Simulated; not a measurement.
# GaIr2: what a guessed cell relaxes into, part 2 of 3

The task: take a trial cell of GaIr2 to zero force and stress.

DFT PBE, scalar-relativistic, plane waves, PAW.

### Step 3. Rough relaxation on the coarse mesh

Contents of input.yaml:

```yaml
crystal:
  lattice:
    - [4.078845, 0.0, 0.0]
    - [0.0, 4.078845, 0.0]
    - [0.0, 0.0, 2.6896094]
  atoms:
    - { symbol: Ga, position: [0.0, 0.0, 0.0] }
    - { symbol: Ir, position: [0.5, 0.0, 0.5] }
    - { symbol: Ir, position: [0.0, 0.5, 0.5] }
basis:
  ecutwfc: 420
kpoints:
  mp_grid: { grid: [4, 4, 6] }
hamiltonian:
  xc: pbe
scf:
  occupations: { method: gaussian, width: 0.1 }
  lower_state_search: "off"
output:
  forces: true
  stress: true
  eigenvalues: true
relax:
  adjacent_minimum: "off"
  f_tol: 0.04
  max_steps: 70
  cell: { stress_tol: 0.4 }
```

Started as:

```
$ dft run input.yaml --threads 1 --pin off --max-ram 2560MiB --backend cpu --events-out ev --progress --plain --runs-dir out
```

Standard output:

```text
Warning: RAYON_NUM_THREADS=1 ignored (pool sized by the plan → 1); use --threads N
Engine: dft, aarch64-unknown-linux-gnu
Pseudopotentials: kind: paw
Pseudopotential: Ga, paw, valence charge 13, recommended cutoff 420 eV (normal), Ga.paw
Pseudopotential: Ir, paw, valence charge 17, recommended cutoff 420 eV (normal), Ir.paw
Functional definition: PBE
  parameter kappa = 0.804
  parameter beta = 0.06672455060314922
  exchange = pbe_x(kappa = kappa, mu = beta*pi^2/3)
  correlation = pbe_c(beta = beta)
Crystal: 3 atoms, lattice volume = 44.747 Å³
Basis set: ecut = 420 eV, 881 PW (Γ), exchange–correlation on 60×60×36 points (8 copies of the dense FFT grid, shifted against one another)
Bands: 29, of which v1, the nominal top of the filled ones, is band 24 counted from 1 (23 counted from 0)
Symmetry: 16 space group operations
Space group: P4/mmm (ITA 123), of the structure as read, at distance tolerance 3.6e-5 Å
k-points: 24 of 96
Non-local potential: Ga, projectors of the file, l = 0: 2, l = 1: 2, l = 2: 3, l = 3: 1
Non-local potential: Ir, projectors of the file, l = 0: 3, l = 1: 2, l = 2: 2, l = 3: 1
PAW form: soft (Blöchl's): semilocal exchange-correlation on the pseudo side does not see the compensation charge
PAW one-centre angular grid: Ga, 590 points (default); XC on 64 Gauss nodes
PAW one-centre angular grid: Ir, 590 points (default); XC on 64 Gauss nodes
Initial density: superposition of atomic densities (neutral atoms: chi_scale 0, normalization atom), corrected by the library's trained network
Initial wavefunctions: pseudopotential atomic-orbital guess
Functional: x = pbe(κ = 0.804, μ = 0.2195149727645171), c = pbe(β = 0.06672455060314922)
SCF iter   1: F=—  HF=-27652.037416 eV  |F-HF|=—  |Δ(HF+E_count)|=         —  Δρ=1.18e-2  dr2=3.54e-2  ethr=1.77e-3  ⟨swp⟩=6.1  Hψ=2667  notcnv=0
preconditioner: auto → Kerker (q_TF=auto, 2.751 Å⁻¹)  [metal: Δε(μ)=0.031 eV  Ē_g=12.079 eV  σ=0.100 eV  W_gap=0.17  n_scr=10 (ndim 8)  ℏωp=30.9 eV  f_vac=0.008  D(μ)=3.57/eV (n_scr^D=38)]
SCF iter   2: F=—  HF=-27652.029130 eV  |F-HF|=—  |Δ(HF+E_count)|=   8.29e-3  Δρ=6.08e-3  dr2=1.14e-2  ethr=7.54e-5  ⟨swp⟩=1.7  Hψ=933  notcnv=0
SCF iter   3: F=—  HF=-27652.025745 eV  |F-HF|=—  |Δ(HF+E_count)|=   3.38e-3  Δρ=1.06e-3  dr2=4.29e-4  ethr=2.42e-5  ⟨swp⟩=2.3  Hψ=992  notcnv=0
SCF iter   4: F=—  HF=-27652.025681 eV  |F-HF|=—  |Δ(HF+E_count)|=   6.42e-5  Δρ=5.52e-4  dr2=8.46e-5  ethr=9.12e-7  ⟨swp⟩=2.0  Hψ=1021  notcnv=0
SCF iter   5: F=—  HF=-27652.025602 eV  |F-HF|=—  |Δ(HF+E_count)|=   7.88e-5  Δρ=1.74e-4  dr2=1.73e-5  ethr=1.80e-7  ⟨swp⟩=2.1  Hψ=939  notcnv=0
SCF iter   6: F=—  HF=-27652.025577 eV  |F-HF|=—  |Δ(HF+E_count)|=   2.47e-5  Δρ=6.20e-5  dr2=1.48e-6  ethr=3.68e-8  ⟨swp⟩=2.1  Hψ=943  notcnv=0
SCF iter   7: F=—  HF=-27652.025577 eV  |F-HF|=—  |Δ(HF+E_count)|=   2.19e-8  Δρ=1.50e-5  dr2=1.03e-7  ethr=3.15e-9  ⟨swp⟩=2.2  Hψ=810  notcnv=0
SCF iter   8: F=-27652.025577 eV  HF=-27652.025577 eV  |F-HF|=2.36e-9  |Δ(HF+E_count)|=   1.52e-8  Δρ=3.91e-6  dr2=1.01e-8  ethr=2.13e-10  ⟨swp⟩=7.2  Hψ=2524  notcnv=0
SCF 1 converged in 8 iterations: F = -27652.025577 eV  dr2 = 1.01e-8
relax step   1: F+E_penalty+E_count = -27652.02557734 eV  Δ(F+E_penalty+E_count) = +0.000e0 eV  max|allowed force component| = 3.326e-29 eV/Å  Δτ_max = 0.0000 Å  P = +26.296 GPa  Ω = 44.747 Å³  (8 SCF iters, dr2 threshold 1.00e-7 eV, accepted)
Crystal: 3 atoms, lattice volume = 48.717 Å³
Basis set: ecut = 420 eV, 945 PW (Γ), exchange–correlation on 60×60×36 points (8 copies of the dense FFT grid, shifted against one another)
Initial density: handed on by an earlier stage of this run
Initial wavefunctions: those handed on with the density
iter 1 solved again at ethr=4.94e-5 eV; its pass at ethr=3.10e-3 eV (dr2=2.32e-2 eV) is discarded
SCF iter   1: F=—  HF=-27652.446246 eV  |F-HF|=—  |Δ(HF+E_count)|=         —  Δρ=6.74e-3  dr2=2.36e-2  ethr=4.94e-5  ⟨swp⟩=2.0  Hψ=3933  notcnv=0
preconditioner: auto → LDOS  [metal: Δε(μ)=0.042 eV  Ē_g=11.343 eV  σ=0.100 eV  W_gap=0.23  n_scr=18 (ndim 8)  ℏωp=29.6 eV  f_vac=0.014  D(μ)=4.14/eV (n_scr^D=46)  β→1.0]
SCF iter   2: F=—  HF=-27652.443996 eV  |F-HF|=—  |Δ(HF+E_count)|=   2.25e-3  Δρ=5.44e-3  dr2=1.36e-2  ethr=4.94e-5  ⟨swp⟩=2.4  Hψ=1336  notcnv=0
SCF iter   3: F=—  HF=-27652.440134 eV  |F-HF|=—  |Δ(HF+E_count)|=   3.86e-3  Δρ=7.92e-4  dr2=2.31e-4  ethr=2.89e-5  ⟨swp⟩=2.4  Hψ=1133  notcnv=0
SCF iter   4: F=—  HF=-27652.440157 eV  |F-HF|=—  |Δ(HF+E_count)|=   2.26e-5  Δρ=2.59e-4  dr2=1.99e-5  ethr=4.92e-7  ⟨swp⟩=2.4  Hψ=1213  notcnv=0
SCF iter   5: F=—  HF=-27652.440152 eV  |F-HF|=—  |Δ(HF+E_count)|=   4.28e-6  Δρ=6.50e-5  dr2=1.16e-6  ethr=4.23e-8  ⟨swp⟩=2.0  Hψ=1068  notcnv=0
SCF iter   6: F=—  HF=-27652.440153 eV  |F-HF|=—  |Δ(HF+E_count)|=   6.10e-7  Δρ=3.03e-5  dr2=3.00e-7  ethr=6.38e-10  ⟨swp⟩=7.5  Hψ=3255  notcnv=0
SCF iter   7: F=-27652.440153 eV  HF=-27652.440153 eV  |F-HF|=1.09e-8  |Δ(HF+E_count)|=   1.90e-7  Δρ=5.25e-6  dr2=4.94e-9  ethr=6.38e-10  ⟨swp⟩=5.5  Hψ=2703  notcnv=0
SCF 2 converged in 7 iterations: F = -27652.440153 eV  dr2 = 4.94e-9
relax step   2: F+E_penalty+E_count = -27652.44015278 eV  Δ(F+E_penalty+E_count) = -4.146e-1 eV  max|allowed force component| = 1.083e-28 eV/Å  Δτ_max = 0.0000 Å  P = +3.084 GPa  Ω = 48.717 Å³  energy of the carried Pulay correction = -2.449e-3 eV  (7 SCF iters, dr2 threshold 3.00e-7 eV, accepted)
Crystal: 3 atoms, lattice volume = 49.097 Å³
Basis set: ecut = 420 eV, 961 PW (Γ), exchange–correlation on 60×60×36 points (8 copies of the dense FFT grid, shifted against one another)
iter 1 solved again at ethr=1.04e-5 eV; its pass at ethr=3.10e-3 eV (dr2=4.91e-3 eV) is discarded
SCF iter   1: F=—  HF=-27652.496315 eV  |F-HF|=—  |Δ(HF+E_count)|=         —  Δρ=4.55e-3  dr2=5.02e-3  ethr=1.04e-5  ⟨swp⟩=2.0  Hψ=3937  notcnv=0
preconditioner: auto → LDOS  [metal: Δε(μ)=0.049 eV  Ē_g=11.275 eV  σ=0.100 eV  W_gap=0.27  n_scr=18 (ndim 8)  ℏωp=29.5 eV  f_vac=0.011  D(μ)=3.64/eV (n_scr^D=38)  β→1.0]
SCF iter   2: F=—  HF=-27652.495120 eV  |F-HF|=—  |Δ(HF+E_count)|=   1.19e-3  Δρ=1.34e-3  dr2=5.71e-4  ethr=1.04e-5  ⟨swp⟩=2.2  Hψ=1009  notcnv=0
SCF iter   3: F=—  HF=-27652.494998 eV  |F-HF|=—  |Δ(HF+E_count)|=   1.22e-4  Δρ=3.55e-4  dr2=4.73e-5  ethr=1.22e-6  ⟨swp⟩=2.4  Hψ=1090  notcnv=0
SCF iter   4: F=—  HF=-27652.495079 eV  |F-HF|=—  |Δ(HF+E_count)|=   8.14e-5  Δρ=5.79e-5  dr2=1.32e-6  ethr=1.01e-7  ⟨swp⟩=2.6  Hψ=1169  notcnv=0
SCF iter   5: F=-27652.495079 eV  HF=-27652.495079 eV  |F-HF|=2.37e-7  |Δ(HF+E_count)|=   7.60e-8  Δρ=2.48e-5  dr2=1.45e-7  ethr=6.38e-10  ⟨swp⟩=6.2  Hψ=3335  notcnv=0
SCF 3 converged in 5 iterations: F = -27652.495079 eV  dr2 = 1.45e-7
relax step   3: F+E_penalty+E_count = -27652.49507911 eV  Δ(F+E_penalty+E_count) = -5.493e-2 eV  max|allowed force component| = 9.335e-30 eV/Å  Δτ_max = 0.0000 Å  P = +0.901 GPa  Ω = 49.097 Å³  energy of the carried Pulay correction = -2.707e-3 eV  (5 SCF iters, dr2 threshold 3.00e-7 eV, accepted)
Crystal: 3 atoms, lattice volume = 49.107 Å³
Basis set: ecut = 420 eV, 953 PW (Γ), exchange–correlation on 60×60×36 points (8 copies of the dense FFT grid, shifted against one another)
iter 1 solved again at ethr=1.38e-5 eV; its pass at ethr=3.10e-3 eV (dr2=6.47e-3 eV) is discarded
SCF iter   1: F=—  HF=-27652.522304 eV  |F-HF|=—  |Δ(HF+E_count)|=         —  Δρ=3.94e-3  dr2=6.92e-3  ethr=1.38e-5  ⟨swp⟩=2.0  Hψ=3971  notcnv=0
preconditioner: auto → LDOS  [metal: Δε(μ)=0.047 eV  Ē_g=11.275 eV  σ=0.100 eV  W_gap=0.25  n_scr=18 (ndim 8)  ℏωp=29.5 eV  f_vac=0.011  D(μ)=2.65/eV (n_scr^D=30)  β→1.0]
SCF iter   2: F=—  HF=-27652.521087 eV  |F-HF|=—  |Δ(HF+E_count)|=   1.22e-3  Δρ=2.28e-3  dr2=3.39e-3  ethr=1.38e-5  ⟨swp⟩=2.0  Hψ=1159  notcnv=0
SCF iter   3: F=—  HF=-27652.520171 eV  |F-HF|=—  |Δ(HF+E_count)|=   9.16e-4  Δρ=5.29e-4  dr2=1.72e-4  ethr=7.22e-6  ⟨swp⟩=2.2  Hψ=1004  notcnv=0
SCF iter   4: F=—  HF=-27652.520279 eV  |F-HF|=—  |Δ(HF+E_count)|=   1.08e-4  Δρ=1.51e-4  dr2=6.71e-6  ethr=3.66e-7  ⟨swp⟩=2.0  Hψ=1095  notcnv=0
SCF iter   5: F=—  HF=-27652.520274 eV  |F-HF|=—  |Δ(HF+E_count)|=   5.39e-6  Δρ=5.13e-5  dr2=6.54e-7  ethr=1.43e-8  ⟨swp⟩=2.9  Hψ=1240  notcnv=0
SCF iter   6: F=-27652.520274 eV  HF=-27652.520274 eV  |F-HF|=3.67e-8  |Δ(HF+E_count)|=   1.08e-7  Δρ=1.36e-5  dr2=5.84e-8  ethr=6.38e-10  ⟨swp⟩=5.8  Hψ=3012  notcnv=0
SCF 4 converged in 6 iterations: F = -27652.520274 eV  dr2 = 5.84e-8
relax step   4: F+E_penalty+E_count = -27652.52027375 eV  Δ(F+E_penalty+E_count) = -2.519e-2 eV  max|allowed force component| = 8.152e-30 eV/Å  Δτ_max = 0.0000 Å  P = +0.709 GPa  Ω = 49.107 Å³  energy of the carried Pulay correction = -2.757e-3 eV  (6 SCF iters, dr2 threshold 3.00e-7 eV, accepted)
Crystal: 3 atoms, lattice volume = 49.279 Å³
Basis set: ecut = 420 eV, 955 PW (Γ), exchange–correlation on 60×60×36 points (8 copies of the dense FFT grid, shifted against one another)
iter 1 solved again at ethr=2.91e-7 eV; its pass at ethr=3.10e-3 eV (dr2=1.37e-4 eV) is discarded
SCF iter   1: F=—  HF=-27652.520772 eV  |F-HF|=—  |Δ(HF+E_count)|=         —  Δρ=5.77e-4  dr2=1.76e-4  ethr=2.91e-7  ⟨swp⟩=3.0  Hψ=3967  notcnv=0
preconditioner: auto → LDOS  [metal: Δε(μ)=0.071 eV  Ē_g=11.256 eV  σ=0.100 eV  W_gap=0.38  n_scr=18 (ndim 8)  ℏωp=29.5 eV  f_vac=0.012  D(μ)=2.69/eV (n_scr^D=30)  β→1.0]
SCF iter   2: F=—  HF=-27652.520888 eV  |F-HF|=—  |Δ(HF+E_count)|=   1.16e-4  Δρ=3.68e-4  dr2=7.42e-5  ethr=2.91e-7  ⟨swp⟩=2.0  Hψ=1171  notcnv=0
SCF iter   3: F=—  HF=-27652.520865 eV  |F-HF|=—  |Δ(HF+E_count)|=   2.28e-5  Δρ=6.81e-5  dr2=2.58e-6  ethr=1.58e-7  ⟨swp⟩=2.3  Hψ=1095  notcnv=0
SCF iter   4: F=-27652.520864 eV  HF=-27652.520864 eV  |F-HF|=1.90e-7  |Δ(HF+E_count)|=   6.56e-7  Δρ=1.90e-5  dr2=1.10e-7  ethr=6.38e-10  ⟨swp⟩=4.4  Hψ=3392  notcnv=0
SCF 5 converged in 4 iterations: F = -27652.520864 eV  dr2 = 1.10e-7
relax step   5: F+E_penalty+E_count = -27652.52086426 eV  Δ(F+E_penalty+E_count) = -5.905e-4 eV  max|allowed force component| = 1.683e-29 eV/Å  Δτ_max = 0.0000 Å  P = -0.000 GPa  Ω = 49.279 Å³  energy of the carried Pulay correction = -2.864e-3 eV  (4 SCF iters, dr2 threshold 3.00e-7 eV, accepted)
Basis set: ecut = 420 eV, 955 PW (Γ), exchange–correlation on 60×60×48 points (8 copies of the dense FFT grid, shifted against one another)
Initial wavefunctions: pseudopotential atomic-orbital guess (no wavefunctions were taken with the density)
iter 1 solved again at ethr=1.75e-7 eV; its pass at ethr=3.10e-3 eV (dr2=8.21e-5 eV) is discarded
SCF iter   1: F=—  HF=-27652.524795 eV  |F-HF|=—  |Δ(HF+E_count)|=         —  Δρ=1.53e-3  dr2=3.48e-5  ethr=1.75e-7  ⟨swp⟩=3.8  Hψ=4477  notcnv=0
preconditioner: auto → LDOS  [metal: Δε(μ)=0.075 eV  Ē_g=11.258 eV  σ=0.100 eV  W_gap=0.40  n_scr=18 (ndim 8)  ℏωp=29.5 eV  f_vac=0.011  D(μ)=2.70/eV (n_scr^D=30)  β→1.0]
SCF iter   2: F=—  HF=-27652.527628 eV  |F-HF|=—  |Δ(HF+E_count)|=   2.83e-3  Δρ=1.09e-4  dr2=4.38e-6  ethr=7.40e-8  ⟨swp⟩=2.0  Hψ=1034  notcnv=0
SCF iter   3: F=—  HF=-27652.527617 eV  |F-HF|=—  |Δ(HF+E_count)|=   1.11e-5  Δρ=8.34e-5  dr2=1.80e-6  ethr=9.32e-9  ⟨swp⟩=2.4  Hψ=1196  notcnv=0
SCF iter   4: F=—  HF=-27652.527615 eV  |F-HF|=—  |Δ(HF+E_count)|=   1.18e-6  Δρ=3.56e-5  dr2=4.35e-7  ethr=3.83e-9  ⟨swp⟩=2.0  Hψ=871  notcnv=0
SCF iter   5: F=—  HF=-27652.527615 eV  |F-HF|=—  |Δ(HF+E_count)|=   1.85e-7  Δρ=7.86e-6  dr2=1.70e-8  ethr=9.25e-10  ⟨swp⟩=2.0  Hψ=1046  notcnv=0
SCF iter   6: F=-27652.527615 eV  HF=-27652.527615 eV  |F-HF|=3.89e-10  |Δ(HF+E_count)|=   8.54e-9  Δρ=1.17e-6  dr2=3.90e-10  ethr=4.09e-12  ⟨swp⟩=3.1  Hψ=2963  notcnv=0
SCF 6 converged in 6 iterations: F = -27652.527615 eV  dr2 = 3.90e-10
relax step   6: F+E_penalty+E_count = -27652.52761530 eV  Δ(F+E_penalty+E_count) = -6.751e-3 eV  max|allowed force component| = 2.196e-29 eV/Å  Δτ_max = 0.0000 Å  P = +0.237 GPa  Ω = 49.279 Å³  stress off target by 5.16e-1 GPa  SCF on the basis re-selected at this cell (its energy is not comparable with the rows above)  (6 SCF iters)
basis re-selected at this cell: Δ(F+E_penalty+E_count) = -6.751e-3 eV, ΔP = +0.237 GPa vs the last step (what re-selecting the basis moved, of the pressure what is left beyond the Pulay correction that the steps carried, after the strain that the cell walked since its last selection, with what the two solves' SCF thresholds leave and, on support functions, any second-order correction that the steps lacked; it is no measure of the basis error at this ecutwfc). The dense FFT grid was sized anew with the basis: this SCF ran on 30×30×24 points, the steps before it on 30×30×18, so part of this shift can come from that change (see relax.cell in the input reference). This SCF's stress stands 5.16e-1 GPa from its target on what of the cell is left free (relax.cell.stress_tol is 4.00e-1 GPa) and its largest allowed force component is 2.20e-29 eV/Å (relax.f_tol is 4.00e-2 eV/Å): not within both, so this SCF does not close the relaxation
Crystal: 3 atoms, lattice volume = 49.334 Å³
iter 1 solved again at ethr=4.08e-8 eV; its pass at ethr=3.10e-3 eV (dr2=1.92e-5 eV) is discarded
SCF iter   1: F=—  HF=-27652.527817 eV  |F-HF|=—  |Δ(HF+E_count)|=         —  Δρ=2.59e-4  dr2=3.38e-5  ethr=4.08e-8  ⟨swp⟩=3.0  Hψ=3421  notcnv=0
preconditioner: auto → LDOS  [metal: Δε(μ)=0.076 eV  Ē_g=11.247 eV  σ=0.100 eV  W_gap=0.41  n_scr=18 (ndim 8)  ℏωp=29.4 eV  f_vac=0.012  D(μ)=2.75/eV (n_scr^D=30)  β→1.0]
SCF iter   2: F=—  HF=-27652.527802 eV  |F-HF|=—  |Δ(HF+E_count)|=   1.54e-5  Δρ=1.54e-4  dr2=1.08e-5  ethr=4.08e-8  ⟨swp⟩=2.0  Hψ=1214  notcnv=0
SCF iter   3: F=-27652.527798 eV  HF=-27652.527798 eV  |F-HF|=2.55e-7  |Δ(HF+E_count)|=   3.57e-6  Δρ=2.32e-5  dr2=2.94e-7  ethr=6.38e-10  ⟨swp⟩=4.5  Hψ=3314  notcnv=0
SCF 7 converged in 3 iterations: F = -27652.527798 eV  dr2 = 2.94e-7
relax step   7: F+E_penalty+E_count = -27652.52779784 eV  Δ(F+E_penalty+E_count) = -1.825e-4 eV  max|allowed force component| = 2.602e-28 eV/Å  Δτ_max = 0.0000 Å  P = +0.046 GPa  Ω = 49.334 Å³  energy of the carried Pulay correction = -2.808e-5 eV  (3 SCF iters, dr2 threshold 3.00e-7 eV, accepted)
iter 1 solved again at ethr=1.16e-7 eV; its pass at ethr=3.10e-3 eV (dr2=5.43e-5 eV) is discarded
SCF iter   1: F=—  HF=-27652.527829 eV  |F-HF|=—  |Δ(HF+E_count)|=         —  Δρ=7.70e-5  dr2=3.20e-7  ethr=1.16e-7  ⟨swp⟩=3.9  Hψ=4489  notcnv=0
preconditioner: auto → LDOS  [metal: Δε(μ)=0.077 eV  Ē_g=11.247 eV  σ=0.100 eV  W_gap=0.42  n_scr=18 (ndim 8)  ℏωp=29.4 eV  f_vac=0.012  D(μ)=2.76/eV (n_scr^D=30)  β→1.0]
SCF iter   2: F=—  HF=-27652.527848 eV  |F-HF|=—  |Δ(HF+E_count)|=   1.91e-5  Δρ=2.11e-5  dr2=2.60e-7  ethr=6.81e-10  ⟨swp⟩=2.1  Hψ=1227  notcnv=0
SCF iter   3: F=—  HF=-27652.527848 eV  |F-HF|=—  |Δ(HF+E_count)|=   3.59e-7  Δρ=8.79e-6  dr2=6.33e-9  ethr=5.53e-10  ⟨swp⟩=2.0  Hψ=1058  notcnv=0
SCF iter   4: F=-27652.527848 eV  HF=-27652.527848 eV  |F-HF|=1.04e-8  |Δ(HF+E_count)|=   2.49e-7  Δρ=1.97e-6  dr2=5.01e-10  ethr=4.09e-12  ⟨swp⟩=4.8  Hψ=2564  notcnv=0
SCF 8 converged in 4 iterations: F = -27652.527848 eV  dr2 = 5.01e-10
relax step   8: F+E_penalty+E_count = -27652.52784834 eV  Δ(F+E_penalty+E_count) = -5.049e-5 eV  max|allowed force component| = 2.777e-28 eV/Å  Δτ_max = 0.0000 Å  P = +0.043 GPa  Ω = 49.334 Å³  stress off target by 8.26e-2 GPa  SCF on the basis re-selected at this cell (its energy is not comparable with the rows above)  (4 SCF iters)
basis re-selected at this cell: Δ(F+E_penalty+E_count) = -5.049e-5 eV, ΔP = -0.003 GPa vs the last step (what re-selecting the basis moved, of the pressure what is left beyond the Pulay correction that the steps carried, after the strain that the cell walked since its last selection, with what the two solves' SCF thresholds leave and, on support functions, any second-order correction that the steps lacked; it is no measure of the basis error at this ecutwfc). This SCF's stress stands 8.26e-2 GPa from its target on what of the cell is left free (relax.cell.stress_tol is 4.00e-1 GPa) and its largest allowed force component is 2.78e-28 eV/Å (relax.f_tol is 4.00e-2 eV/Å): within both
SCF converged after 4 iterations
Free energy (F): -27652.527848 eV
Harris-Foulkes:  -27652.527848 eV  (|F-HF|=1.04e-8)
Internal energy: -27652.514036 eV  (E = F + TS)
E sigma→0 (E₀):  -27652.520942 eV
Entropy (-TS):   -0.013812 eV (-4.604 meV/atom)
Fermi energy:    17.036629 eV
--- Per-component energies (eV) ---
  E_band       = -345.589280
  E_kinetic    = 1363.621216
  E_local      = -4658.045461  (includes V_loc(G=0)·N_el)
  E_nonlocal   = 572.806996
  E_hartree    = 1954.383403
  E_xc         = -604.079615
  E_vxc        = -656.850405  (∫ρ·V_xc dr)
  E_paw        = -20436.436565  (= ΣΔE_a)
  E_vpaw       = -875.886822  (= ΣTr[D̂ρ^β])
  E_aug_tail   = 0.000027  (compensation charges beyond the density's cutoff)
  E_ewald      = -5844.764038
  E_smearing   = -0.013812  (= −TS)
  E_closure    = -0.000000  (closes the sum)
  Σ components = -27652.527848   (vs F -27652.527848, Δ=0.00e0)
--- Forces (eV/Å), atoms counted from 1 ---
  atom   1  Ga     0.00000000     0.00000000     0.00000000
  atom   2  Ir    -0.00000000    -0.00000000     0.00000000
  atom   3  Ir    -0.00000000     0.00000000     0.00000000
  max |Σ_I F_I| component: 7.93e-28 eV/Å
--- Stress (GPa, compression-positive) ---
        0.023104      -0.000000      -0.000000
       -0.000000       0.023104      -0.000000
       -0.000000      -0.000000       0.082643
  P = ⅓ Tr σ = 0.0430 GPa (0.430 kbar)
--- Band table (eV; the first three rows and the last of 24) ---
  k-point 0: bands = ["-74.3231", "-74.3022", "-31.3811", "-31.3811", "-31.1529", "-31.1107", "-31.0879", "-31.0879", "2.7229", "2.8457", "2.8793", "2.8793", "2.9753", "6.4464", "12.5256", "12.9794", "13.2326", "13.9775", "15.7309", "15.7309", "17.2930", "17.2930", "17.3174", "17.3174", "17.4803", "18.8815", "23.3144", "23.4780", "25.1281"]
  k-point 1: bands = ["-74.3218", "-74.3009", "-31.3777", "-31.3777", "-31.1896", "-31.1451", "-31.0851", "-31.0851", "2.8109", "2.8726", "2.8769", "2.8769", "2.9869", "6.9560", "12.7415", "13.0429", "13.3720", "14.2454", "14.2454", "14.7815", "16.8898", "16.8898", "17.4909", "18.9003", "19.2557", "19.2557", "20.8740", "23.5132", "25.5964"]
  k-point 2: bands = ["-74.3193", "-74.2985", "-31.3708", "-31.3708", "-31.2623", "-31.2135", "-31.0797", "-31.0797", "2.8732", "2.8732", "2.9231", "2.9831", "3.0099", "8.3500", "12.8691", "12.8894", "12.8894", "13.1757", "13.3330", "16.1851", "16.1851", "16.9014", "17.5126", "18.9235", "18.9381", "21.8955", "21.8955", "23.5955", "24.2444"]
  k-point 23: bands = ["-74.3076", "-74.3076", "-31.4568", "-31.2715", "-31.2715", "-31.2534", "-31.1860", "-31.0012", "2.7355", "2.7355", "2.8788", "2.9822", "3.0768", "9.4221", "13.2353", "13.3501", "13.3501", "14.8541", "16.0185", "16.0848", "16.0848", "16.6382", "17.1435", "17.1435", "18.4897", "18.4897", "20.5726", "22.7117", "22.7117"]
--- Relaxed structure (6 steps of the walk, 6 accepted, 2 SCFs on fresh bases) ---
  F+E_penalty+E_count = -27652.52784834 eV   max|allowed force component| = 2.777e-28 eV/Å   (the final SCF, on the basis selected at the relaxed cell)
  cell:  # Å, volume = 49.3340 Å³
    - [4.049983620103183, 4.7019941311564215e-34, 0.0]
    - [4.7019941311564215e-34, 4.049983620103183, 0.0]
    - [0.0, 0.0, 3.007733521076691]
  atoms:
    - { symbol: Ga, position: [1.8860883318933393e-34, 3.1609002155803546e-35, 0.0] }
    - { symbol: Ir, position: [0.5, -1.5721501509877778e-34, 0.5000000000000001] }
    - { symbol: Ir, position: [3.816750505873637e-34, 0.5, 0.5000000000000001] }
```

It took 15 s on 1 thread of Arm Neoverse V2, shared host; peak memory 0.33 GiB.

Step by step:

```
step  energy from step 1 (eV/cell)  largest force component (eV/Å)  pressure (GPa)  volume (Å³)
   1                        0.0000                          0.0000           26.30        44.75
   2                       -0.4146                          0.0000            3.08        48.72
   3                       -0.4695                          0.0000            0.90        49.10
   4                       -0.4947                          0.0000            0.71        49.11
   5                       -0.4953                          0.0000            0.00        49.28
   6                       -0.5020                          0.0000            0.24        49.28
   7                       -0.5022                          0.0000            0.05        49.33
   8                       -0.5023                          0.0000            0.04        49.33
```

Step 1 is the start. Steps 6, 8 each repeat the geometry before them on a plane-wave basis chosen anew, so the energy can jump there without any move.

|  | before | after | change |
| --- | --- | --- | --- |
| a (Å) | 4.079 | 4.050 | -0.7 % |
| b (Å) | 4.079 | 4.050 | -0.7 % |
| c (Å) | 2.690 | 3.008 | +11.8 % |
| volume (Å³/atom) | 14.92 | 16.44 | +10.3 % |
| shortest distance (Å) | 2.443 | 2.522 | +3.3 % |
| space group (0.01 Å) | P4/mmm | P4/mmm | same |

Forces and stress were held to the start's 16 operations: a distortion of lower symmetry was not tested.

(Part 2 of 3 ends here.)
